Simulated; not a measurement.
# AsH4+ (singlet): one geometry, many settings at scale of all distances = 1.723

Aim: run AsH4+ (singlet) at one geometry under a spread of methods and options, and see what each costs and gives.

Program: an electronic-structure code, Gaussian basis. Level of theory: the settings change from run to run. These are calculated values, not measurements.

17 further runs of the same task are left out: 14 that didn't finish, 3 set aside as unsound or not needed.

**1. The system**

The geometry derives from a PBE0/def2-TZVP stationary point (not a proven minimum). All distances are scaled together. No spin-orbit coupling is included. The filled d shell of As may be among the frozen orbitals whatever the setting's name suggests; the logs give the count.

5 atoms, charge 1, spin multiplicity 1.

Atoms are counted from 1 here; the program's logs count them from 0.

No contacts short enough for the rule that draws bonds.

**2. CCSDT/6-31G**

in.yaml

```yaml
crystal:
  periodic: [false, false, false]
  atoms:
    - {symbol: As, position_ang: [0.000000, 0.000000, 0.000000]}
    - {symbol: H, position_ang: [1.480188, 1.484878, 1.482008]}
    - {symbol: H, position_ang: [-1.486236, -1.478134, 1.482697]}
    - {symbol: H, position_ang: [-1.478476, 1.479832, -1.488748]}
    - {symbol: H, position_ang: [1.484524, -1.486576, -1.475956]}
basis:
  gaussian: {orbitals: 6-31G}
total_charge: 1
magnetization: {spin_polarized: true, initial_magnetization: 0}
hamiltonian: {xc: {name: r2SCAN}}
correlation: {method: ccsdt, electrons: outside_noble_gas, diis_vectors: 2}
scf: {lower_state_search: off}
```

Launch:

```sh
$ dft run in.yaml --threads 1 --pin off --events-out ev --progress --plain --max-ram 2393MiB
```

The program printed:

```text
Functional definition: r2SCAN
  name "r2SCAN"
  cite "Furness, Kaplan, Ning, Perdew & Sun, J. Phys. Chem. Lett. 11, 8208 (2020) doi:10.1021/acs.jpclett.0c02405"
  cite "Furness, Kaplan, Ning, Perdew & Sun, J. Phys. Chem. Lett. 11, 9248 (2020) doi:10.1021/acs.jpclett.0c03077"
  parent r2scan
  parameter k0 = 0.174
  parameter k1 = 0.065
  parameter a1 = 4.9479
  exchange = r2scan_x(k0 = k0, k1 = k1, a1 = a1)
  correlation = r2scan_c
these checks for a lower state are left out or cut short: stability, starts, cluster_reference, orbital_swaps, neighbouring_geometries, increment
617 factors; integrals over basis functions are off by at most 7.1e-8 eV
mean field evaluation 1: about -60868.2981 eV, gradient 2.7e1 eV
mean field evaluation 2: about -60868.2926 eV, gradient 2.7e1 eV
mean field evaluation 4: about -60875.5080 eV, gradient 6.0e0 eV
mean field evaluation 8: about -60875.9157 eV, gradient 1.3e-1 eV
mean field evaluation 16: about -60875.9159 eV, gradient 2.1e-6 eV
mean field -60875.91591025 eV, -2237.1486465239 hartree, gradient 2.1e-6 eV, S^2 0.000000; 0 other end points of the search recorded, 0 dependent functions left out
14 core orbitals not correlated: weight in the atoms' cores, before any rotation towards them, 1.000 or more for the frozen orbitals, at most 0.000 for the correlated occupied ones
reference -60826.48742422 eV, -2235.3321831661 hartree; 4, 4 occupied and 19, 19 virtual orbitals, 617 factors
second order -4.60811658 eV of doubles, -0.40484166 eV of singles
cycle   1  -5.70132039 eV  change   -7.0e-1 eV  update   2.0e-1
cycle   2  -6.80102875 eV  change    -1.1e0 eV  update   1.3e-1
cycle   3  -7.26616419 eV  change   -4.7e-1 eV  update   6.9e-2
cycle   4  -7.29617875 eV  change   -3.0e-2 eV  update   2.4e-2
cycle   5  -7.37459047 eV  change   -7.8e-2 eV  update   1.6e-2
cycle   6  -7.37793006 eV  change   -3.3e-3 eV  update   6.3e-3
cycle   7  -7.38542008 eV  change   -7.5e-3 eV  update   3.1e-3
cycle   8  -7.38120310 eV  change    4.2e-3 eV  update   2.1e-3
cycle   9  -7.37805247 eV  change    3.2e-3 eV  update   1.3e-3
cycle  10  -7.37552213 eV  change    2.5e-3 eV  update   7.9e-4
cycle  11  -7.37375747 eV  change    1.8e-3 eV  update   4.6e-4
cycle  12  -7.37363472 eV  change    1.2e-4 eV  update   2.7e-4
cycle  13  -7.37264569 eV  change    9.9e-4 eV  update   1.8e-4
cycle  14  -7.37256290 eV  change    8.3e-5 eV  update   8.4e-5
cycle  15  -7.37264041 eV  change   -7.8e-5 eV  update   5.3e-5
cycle  16  -7.37264731 eV  change   -6.9e-6 eV  update   2.6e-5
cycle  17  -7.37267315 eV  change   -2.6e-5 eV  update   8.9e-6
cycle  18  -7.37268548 eV  change   -1.2e-5 eV  update   4.8e-6
cycle  19  -7.37269619 eV  change   -1.1e-5 eV  update   1.9e-6
cycle  20  -7.37269706 eV  change   -8.7e-7 eV  update   6.1e-7
cycle  21  -7.37269641 eV  change    6.6e-7 eV  update   3.1e-7
Total energy: -60833.86012063 eV, -2235.6031247617 hartree
Checks for a lower state left out: stability, starts, cluster_reference, orbital_swaps, neighbouring_geometries, increment
```

It took 2.2 s on 1 thread of Arm Neoverse V2, shared host.

From the report: ⟨S²⟩ of the determinant 0.000 (pure singlet: 0.00); correlation -7.3727 eV; T1 0.028; largest double amplitude 0.25. The orbitals are Kohn-Sham ones, so correlation energy and T1 don't compare with those on Hartree-Fock orbitals.

**3. CCSD on RHF/def2-TZVP**

Changes to in.yaml since step 2:

```diff
@@ -9,7 +9,6 @@
 basis:
-  gaussian: {orbitals: 6-31G}
+  gaussian: {orbitals: def2-TZVP}
 total_charge: 1
-magnetization: {spin_polarized: true, initial_magnetization: 0}
-hamiltonian: {xc: {name: r2SCAN}}
-correlation: {method: ccsdt, electrons: outside_noble_gas, diis_vectors: 2}
-scf: {lower_state_search: off}
+magnetization: {spin_polarized: false}
+correlation: {method: ccsd, electrons: valence}
+output: {forces: true}
```

Same command.

The program printed:

```text
Functional definition: HF
  name "HF"
  cite "Fock, Z. Phys. 61, 126 (1930) doi:10.1007/BF01340294"
  parent pbe
  exchange = exact_x
  correlation = 0
510 factors; integrals over basis functions are off by at most 5.2e-4 eV
mean field evaluation 1: about -60835.4213 eV, gradient 1.5e1 eV
mean field evaluation 2: about -60835.4543 eV, gradient 1.5e1 eV
mean field evaluation 4: about -60836.7408 eV, gradient 2.1e0 eV
mean field evaluation 8: about -60836.7602 eV, gradient 4.3e-2 eV
mean field evaluation 16: about -60836.6783 eV, gradient 2.0e0 eV
mean field evaluation 32: about -60831.5333 eV, gradient 5.4e-2 eV
mean field -60836.76021787 eV, -2235.7097013696 hartree, gradient 3.6e-6 eV, S^2 0.000000; 0 other end points of the search recorded, 0 dependent functions left out; unrestricted orbitals would lower it
mean field evaluation 64: about -60838.6898 eV, gradient 3.8e0 eV
mean field evaluation 96: about -60841.0287 eV, gradient 1.9e-1 eV
mean field evaluation 128: about -60841.3034 eV, gradient 3.2e-1 eV
mean field evaluation 160: about -60840.3192 eV, gradient 2.9e0 eV
unrestricted determinant -60841.30967389 eV, -2235.8768907947 hartree, S^2 2.5662
9 core orbitals not correlated: weight in the atoms' cores, before any rotation towards them, 1.000 or more for the frozen orbitals, at most 0.000 for the correlated occupied ones
reference -60836.76021787 eV, -2235.7097013696 hartree; 9, 9 occupied and 54, 54 virtual orbitals, 510 factors
second order -8.93158828 eV of doubles, -0.00000000 eV of singles
cycle   1  -9.32704278 eV  change   -4.0e-1 eV  update   1.6e-1
cycle   2  -10.28095576 eV  change   -9.5e-1 eV  update   8.7e-2
cycle   3  -10.39865776 eV  change   -1.2e-1 eV  update   2.9e-2
cycle   4  -10.39721510 eV  change    1.4e-3 eV  update   7.2e-3
cycle   5  -10.41321631 eV  change   -1.6e-2 eV  update   3.5e-3
cycle   6  -10.41481669 eV  change   -1.6e-3 eV  update   1.8e-3
cycle   7  -10.41218278 eV  change    2.6e-3 eV  update   8.3e-4
cycle   8  -10.41254633 eV  change   -3.6e-4 eV  update   3.1e-4
cycle   9  -10.41262779 eV  change   -8.1e-5 eV  update   1.0e-4
cycle  10  -10.41256631 eV  change    6.1e-5 eV  update   2.9e-5
cycle  11  -10.41258856 eV  change   -2.2e-5 eV  update   1.0e-5
cycle  12  -10.41258897 eV  change   -4.1e-7 eV  update   2.6e-6
WARN: the results are in doubt because among natural orbitals full CI differs from the method by -0.622 eV
the calculation of the forces begins
Total energy: -60847.17280684 eV, -2236.0923569562 hartree
Atom 0 at     0.000000     0.000000     0.000000 Å, force     0.000000     0.000000    -0.000001 eV/Å
Atom 1 at     1.480188     1.484878     1.482008 Å, force    -1.194937    -1.198723    -1.196406 eV/Å
Atom 2 at    -1.486236    -1.478134     1.482697 Å, force     1.199820     1.193279    -1.196962 eV/Å
Atom 3 at    -1.478476     1.479832    -1.488748 Å, force     1.193555    -1.194650     1.201848 eV/Å
Atom 4 at     1.484524    -1.486576    -1.475956 Å, force    -1.198437     1.200094     1.191521 eV/Å
Dipole moment:    -0.000000     0.000000    -0.000000 e Å
In doubt: among natural orbitals full CI differs from the method by -0.622 eV
```

Wall time 6.5 s (1 thread of Arm Neoverse V2, shared host).

From the report: correlation -10.4126 eV; T1 0.023; largest double amplitude 0.17. The program marks this result as in doubt; its last lines say why.

**4. CCSDTQ/STO-3G**

Changes to in.yaml since step 3:

```diff
@@ -9,6 +9,7 @@
 basis:
-  gaussian: {orbitals: def2-TZVP}
+  gaussian: {orbitals: STO-3G}
 total_charge: 1
-magnetization: {spin_polarized: false}
-correlation: {method: ccsd, electrons: valence}
+magnetization: {spin_polarized: true, initial_magnetization: 0}
+hamiltonian: {xc: {name: PBE}}
+correlation: {method: ccsdtq, electrons: outside_noble_gas}
 output: {forces: true}
```

Launched as before.

The program printed:

```text
Functional definition: PBE
  name "PBE"
  cite "Perdew, Burke & Ernzerhof, Phys. Rev. Lett. 77, 3865 (1996) doi:10.1103/PhysRevLett.77.3865"
  parent pbe
  parameter kappa = 0.804
  parameter beta = 0.06672455060314922
  exchange = pbe_x(kappa = kappa, mu = beta*pi^2/3)
  correlation = pbe_c(beta = beta)
260 factors; integrals over basis functions are off by at most 3.8e-8 eV
mean field evaluation 1: about -60184.1987 eV, gradient 1.1e1 eV
mean field evaluation 2: about -60184.1630 eV, gradient 1.1e1 eV
mean field evaluation 4: about -60184.0097 eV, gradient 1.1e1 eV
mean field evaluation 8: about -60185.3327 eV, gradient 2.2e-3 eV
mean field evaluation 16: about -60185.3475 eV, gradient 1.1e-1 eV
mean field evaluation 32: about -60185.6126 eV, gradient 9.9e-1 eV
mean field evaluation 64: about -60185.6503 eV, gradient 1.3e0 eV
mean field evaluation 96: about -60185.7105 eV, gradient 1.2e-5 eV
mean field evaluation 128: about -60184.0525 eV, gradient 3.4e-1 eV
mean field evaluation 160: about -60182.7866 eV, gradient 1.9e-2 eV
mean field evaluation 192: about -60182.9805 eV, gradient 1.2e0 eV
mean field evaluation 224: about -60177.0167 eV, gradient 8.0e0 eV
mean field evaluation 256: about -60185.6604 eV, gradient 1.7e-5 eV
mean field evaluation 288: about -60185.7077 eV, gradient 1.9e-1 eV
mean field evaluation 320: about -60184.5983 eV, gradient 4.0e0 eV
mean field -60185.71045087 eV, -2211.7840637298 hartree, gradient 1.9e-6 eV, S^2 1.527122; 22 other end points of the search recorded, 0 dependent functions left out
14 core orbitals not correlated: weight in the atoms' cores, before any rotation towards them, 1.000 or more for the frozen orbitals, at most 0.000 for the correlated occupied ones
reference -60158.24345024 eV, -2210.7746700745 hartree; 4, 4 occupied and 4, 4 virtual orbitals, 260 factors
second order -1.39992866 eV of doubles, -1.21427877 eV of singles
cycle   1  -3.47386113 eV  change   -7.7e-1 eV  update   1.3e-1
cycle   2  -4.02550848 eV  change   -5.5e-1 eV  update   6.3e-2
cycle   3  -4.02041739 eV  change    5.1e-3 eV  update   3.6e-2
cycle   4  -4.17919039 eV  change   -1.6e-1 eV  update   3.3e-2
cycle   5  -4.28681140 eV  change   -1.1e-1 eV  update   3.2e-2
cycle   6  -4.46319590 eV  change   -1.8e-1 eV  update   2.9e-2
cycle   7  -4.48624273 eV  change   -2.3e-2 eV  update   2.6e-2
cycle   8  -4.65497100 eV  change   -1.7e-1 eV  update   2.2e-2
cycle   9  -4.58192348 eV  change    7.3e-2 eV  update   2.1e-2
cycle  10  -4.62719962 eV  change   -4.5e-2 eV  update   2.0e-2
cycle  11  -4.70660477 eV  change   -7.9e-2 eV  update   1.8e-2
cycle  12  -4.78372022 eV  change   -7.7e-2 eV  update   1.5e-2
cycle  13  -4.85635614 eV  change   -7.3e-2 eV  update   1.3e-2
cycle  14  -4.93390664 eV  change   -7.8e-2 eV  update   1.0e-2
cycle  15  -4.85509400 eV  change    7.9e-2 eV  update   8.8e-3
cycle  16  -4.90974824 eV  change   -5.5e-2 eV  update   1.1e-2
cycle  17  -4.92416541 eV  change   -1.4e-2 eV  update   6.5e-3
cycle  18  -4.87779963 eV  change    4.6e-2 eV  update   5.7e-3
cycle  19  -4.92877246 eV  change   -5.1e-2 eV  update   8.6e-3
cycle  20  -4.93671162 eV  change   -7.9e-3 eV  update   3.0e-3
cycle  21  -4.93709854 eV  change   -3.9e-4 eV  update   2.1e-3
cycle  22  -4.94332873 eV  change   -6.2e-3 eV  update   1.7e-3
cycle  23  -4.94587571 eV  change   -2.5e-3 eV  update   1.2e-3
cycle  24  -4.94698433 eV  change   -1.1e-3 eV  update   9.4e-4
cycle  25  -4.94786499 eV  change   -8.8e-4 eV  update   8.3e-4
cycle  26  -4.94723632 eV  change    6.3e-4 eV  update   6.3e-4
cycle  27  -4.94888636 eV  change   -1.7e-3 eV  update   5.0e-4
cycle  28  -4.94928563 eV  change   -4.0e-4 eV  update   3.6e-4
cycle  29  -4.94944409 eV  change   -1.6e-4 eV  update   2.4e-4
cycle  30  -4.94936791 eV  change    7.6e-5 eV  update   1.8e-4
cycle  31  -4.94936991 eV  change   -2.0e-6 eV  update   1.2e-4
cycle  32  -4.94926698 eV  change    1.0e-4 eV  update   9.6e-5
cycle  33  -4.94920828 eV  change    5.9e-5 eV  update   7.0e-5
cycle  34  -4.94916326 eV  change    4.5e-5 eV  update   5.6e-5
cycle  35  -4.94908870 eV  change    7.5e-5 eV  update   4.4e-5
cycle  36  -4.94904844 eV  change    4.0e-5 eV  update   3.2e-5
cycle  37  -4.94905942 eV  change   -1.1e-5 eV  update   2.3e-5
cycle  38  -4.94911755 eV  change   -5.8e-5 eV  update   1.8e-5
cycle  39  -4.94918452 eV  change   -6.7e-5 eV  update   1.2e-5
cycle  40  -4.94922577 eV  change   -4.1e-5 eV  update   9.8e-6
cycle  41  -4.94923728 eV  change   -1.2e-5 eV  update   7.1e-6
cycle  42  -4.94923911 eV  change   -1.8e-6 eV  update   3.8e-6
cycle  43  -4.94923904 eV  change    7.5e-8 eV  update   2.5e-6
cycle  44  -4.94924149 eV  change   -2.4e-6 eV  update   2.0e-6
cycle  45  -4.94924212 eV  change   -6.4e-7 eV  update   1.3e-6
cycle  46  -4.94924259 eV  change   -4.7e-7 eV  update   9.3e-7
cycle  47  -4.94924171 eV  change    8.9e-7 eV  update   7.4e-7
cycle  48  -4.94924197 eV  change   -2.6e-7 eV  update   6.1e-7
WARN: these amplitudes may be one of several solutions (largest doubles amplitude 0.56, level shift 0.00 eV)
the calculation of the forces begins
WARN: the results are in doubt because the forces break the atoms' symmetry
Total energy: -60163.19269221 eV, -2210.9565513621 hartree
Atom 0 at     0.000000     0.000000     0.000000 Å, force     0.022708     0.022584    -0.022655 eV/Å
Atom 1 at     1.480188     1.484878     1.482008 Å, force    -1.013131    -1.016319    -1.009174 eV/Å
Atom 2 at    -1.486236    -1.478134     1.482697 Å, force     0.999758     0.994308    -0.997377 eV/Å
Atom 3 at    -1.478476     1.479832    -1.488748 Å, force     1.006758    -1.012875     1.018970 eV/Å
Atom 4 at     1.484524    -1.486576    -1.475956 Å, force    -1.016092     1.012302     1.010237 eV/Å
Dipole moment:     0.006317     0.006282    -0.006302 e Å
In doubt: the forces break the atoms' symmetry
```

Run time: 54 s. Hardware: 1 thread of Arm Neoverse V2, shared host.

From the report: ⟨S²⟩ of the determinant 1.527 (pure singlet: 0.00); correlation -4.9492 eV; T1 0.142; largest double amplitude 0.56. The determinant is far from a pure spin state, so its energy mixes those of several spin states (harmless only where they are near-degenerate, as at dissociation). The orbitals are Kohn-Sham ones, so correlation energy and T1 don't compare with those on Hartree-Fock orbitals. The program marks this result as in doubt; its last lines say why.

**5. CCSDTQ/STO-3G**

Changes to in.yaml since step 4:

```diff
@@ -12,4 +12,5 @@
 magnetization: {spin_polarized: true, initial_magnetization: 0}
-hamiltonian: {xc: {name: PBE}}
-correlation: {method: ccsdtq, electrons: outside_noble_gas}
-output: {forces: true}
+hamiltonian: {xc: {name: PBE0}}
+correlation: {method: ccsdtq, electrons: valence}
+accuracy: high
+scf: {lower_state_search: off}
```

The command is unchanged.

The program printed:

```text
Functional definition: PBE0
  name "PBE0"
  cite "Adamo & Barone, J. Chem. Phys. 110, 6158 (1999) doi:10.1063/1.478522"
  cite "Perdew, Burke & Ernzerhof, Phys. Rev. Lett. 77, 3865 (1996) doi:10.1103/PhysRevLett.77.3865"
  parent pbe
  parameter a = 0.25
  parameter kappa = 0.804
  parameter beta = 0.06672455060314922
  exchange = (1 - a)*pbe_x(kappa = kappa, mu = beta*pi^2/3) + a*exact_x
  correlation = pbe_c(beta = beta)
these checks for a lower state are left out or cut short: stability, starts, cluster_reference, orbital_swaps, neighbouring_geometries, increment
265 factors; integrals over basis functions are off by at most 6.6e-9 eV
mean field evaluation 1: about -60187.5513 eV, gradient 1.1e1 eV
mean field evaluation 2: about -60187.4833 eV, gradient 1.1e1 eV
mean field evaluation 4: about -60188.7762 eV, gradient 3.4e0 eV
mean field evaluation 8: about -60188.8984 eV, gradient 7.2e-2 eV
mean field evaluation 16: about -60188.8985 eV, gradient 3.4e-7 eV
mean field -60188.89847750 eV, -2211.9012215474 hartree, gradient 7.0e-8 eV, S^2 0.000000; 0 other end points of the search recorded, 0 dependent functions left out
9 core orbitals not correlated: weight in the atoms' cores, before any rotation towards them, 1.000 or more for the frozen orbitals, at most 0.000 for the correlated occupied ones
reference -60153.37867743 eV, -2210.5958929711 hartree; 9, 9 occupied and 4, 4 virtual orbitals, 265 factors
second order -5.62870371 eV of doubles, -0.06150244 eV of singles
cycle   1  -7.35331199 eV  change    -1.7e0 eV  update   2.7e-1
cycle   2  -8.93665075 eV  change    -1.6e0 eV  update   1.7e-1
cycle   3  -9.52993327 eV  change   -5.9e-1 eV  update   1.1e-1
cycle   4  -9.58202596 eV  change   -5.2e-2 eV  update   5.0e-2
cycle   5  -9.85771698 eV  change   -2.8e-1 eV  update   3.2e-2
cycle   6  -9.83620914 eV  change    2.2e-2 eV  update   1.6e-2
cycle   7  -9.81722764 eV  change    1.9e-2 eV  update   1.1e-2
cycle   8  -9.89354683 eV  change   -7.6e-2 eV  update   1.0e-2
cycle   9  -9.88310747 eV  change    1.0e-2 eV  update   5.3e-3
cycle  10  -9.88249343 eV  change    6.1e-4 eV  update   2.8e-3
cycle  11  -9.87659677 eV  change    5.9e-3 eV  update   1.9e-3
cycle  12  -9.87710056 eV  change   -5.0e-4 eV  update   1.3e-3
cycle  13  -9.87822775 eV  change   -1.1e-3 eV  update   7.8e-4
cycle  14  -9.87789616 eV  change    3.3e-4 eV  update   8.4e-4
cycle  15  -9.87861517 eV  change   -7.2e-4 eV  update   1.7e-3
cycle  16  -9.87849794 eV  change    1.2e-4 eV  update   4.8e-3
cycle  17  -9.87841814 eV  change    8.0e-5 eV  update   5.5e-4
cycle  18  -9.87838478 eV  change    3.3e-5 eV  update   7.0e-4
cycle  19  -9.87827934 eV  change    1.1e-4 eV  update   1.2e-3
cycle  20  -9.87826904 eV  change    1.0e-5 eV  update   8.3e-4
cycle  21  -9.87825505 eV  change    1.4e-5 eV  update   4.2e-4
cycle  22  -9.87825155 eV  change    3.5e-6 eV  update   7.7e-5
cycle  23  -9.87824929 eV  change    2.3e-6 eV  update   9.1e-5
cycle  24  -9.87824839 eV  change    8.9e-7 eV  update   1.1e-4
cycle  25  -9.87824739 eV  change    1.0e-6 eV  update   1.4e-4
cycle  26  -9.87824727 eV  change    1.2e-7 eV  update   3.2e-6
cycle  27  -9.87824707 eV  change    2.0e-7 eV  update   9.8e-6
cycle  28  -9.87824728 eV  change   -2.1e-7 eV  update   3.8e-5
cycle  29  -9.87824721 eV  change    7.4e-8 eV  update   2.3e-5
cycle  30  -9.87824722 eV  change   -1.7e-8 eV  update   2.4e-5
cycle  31  -9.87824726 eV  change   -3.8e-8 eV  update   5.1e-6
cycle  32  -9.87824727 eV  change   -1.1e-8 eV  update   6.4e-6
cycle  33  -9.87824728 eV  change   -4.3e-9 eV  update   1.7e-6
cycle  34  -9.87824729 eV  change   -8.2e-9 eV  update   2.2e-6
cycle  35  -9.87824730 eV  change   -9.4e-9 eV  update   2.4e-6
cycle  36  -9.87824730 eV  change   -1.4e-9 eV  update   3.9e-7
cycle  37  -9.87824730 eV  change   -1.6e-9 eV  update   1.5e-6
cycle  38  -9.87824730 eV  change   -5.3e-9 eV  update   4.3e-7
cycle  39  -9.87824730 eV  change   2.7e-10 eV  update   7.0e-7
cycle  40  -9.87824730 eV  change    2.7e-9 eV  update   2.5e-7
cycle  41  -9.87824730 eV  change    1.6e-9 eV  update   2.0e-7
cycle  42  -9.87824730 eV  change    1.5e-9 eV  update   1.1e-7
cycle  43  -9.87824730 eV  change    1.9e-9 eV  update   2.1e-7
cycle  44  -9.87824729 eV  change   9.3e-10 eV  update   1.5e-7
cycle  45  -9.87824730 eV  change  -1.4e-10 eV  update   1.8e-7
cycle  46  -9.87824730 eV  change   7.7e-11 eV  update   3.1e-8
cycle  47  -9.87824729 eV  change   1.8e-10 eV  update   3.6e-8
cycle  48  -9.87824729 eV  change   1.2e-10 eV  update   6.6e-8
cycle  49  -9.87824729 eV  change   1.1e-10 eV  update   5.9e-8
cycle  50  -9.87824729 eV  change  -6.2e-11 eV  update   4.4e-8
cycle  51  -9.87824729 eV  change  -3.8e-11 eV  update   1.6e-8
cycle  52  -9.87824729 eV  change  -1.7e-10 eV  update   1.4e-8
cycle  53  -9.87824729 eV  change   1.5e-11 eV  update   1.5e-8
cycle  54  -9.87824729 eV  change  -4.3e-11 eV  update   7.5e-9
cycle  55  -9.87824729 eV  change   7.5e-12 eV  update   2.5e-9
cycle  56  -9.87824729 eV  change  -3.4e-11 eV  update   1.3e-9
Total energy: -60163.25692473 eV, -2210.9589118635 hartree
Checks for a lower state left out: stability, starts, cluster_reference, orbital_swaps, neighbouring_geometries, increment
```

Run time: 87 s. Hardware: 1 thread of Arm Neoverse V2, shared host; peak memory 0.61 GiB.

From the report: ⟨S²⟩ of the determinant 0.000 (pure singlet: 0.00); correlation -9.8782 eV; T1 0.025; largest double amplitude 0.29. The orbitals are Kohn-Sham ones, so correlation energy and T1 don't compare with those on Hartree-Fock orbitals.

**6. All runs side by side**

Where basis and cores are those of an earlier FCI/6-31G run (-60834.0489 eV), and the state is the same kind, the miss against it is given. † marks a result that the program doubts.

```
                            level         correlated  functions  energy (eV)  from FCI (meV)   time
 CCSDT/6-31G (on r2SCAN orbitals)  outside noble gas         37  -60833.8601           188.8  2.2 s
          CCSD on RHF/def2-TZVP †            valence         72  -60847.1728                  6.5 s
CCSDTQ/STO-3G (on PBE orbitals) †  outside noble gas         22  -60163.1927                   54 s
 CCSDTQ/STO-3G (on PBE0 orbitals)            valence         22  -60163.2569                   87 s
```

**7. Outcome**

| quantity | value |
| --- | --- |
| runs | 4 |
| quickest | CCSDT/6-31G (on r2SCAN orbitals), 2.2 s |
| slowest | CCSDTQ/STO-3G (on PBE0 orbitals), 87 s |

In words: Total energies in different bases, with other cores or another treatment of relativity can't be set against each other. CCSDTQ/STO-3G (on PBE0 orbitals) took 39 times as long as CCSDT/6-31G (on r2SCAN orbitals); the jobs differ in more than the method. Cores frozen from Kohn-Sham orbitals shift the total energy.
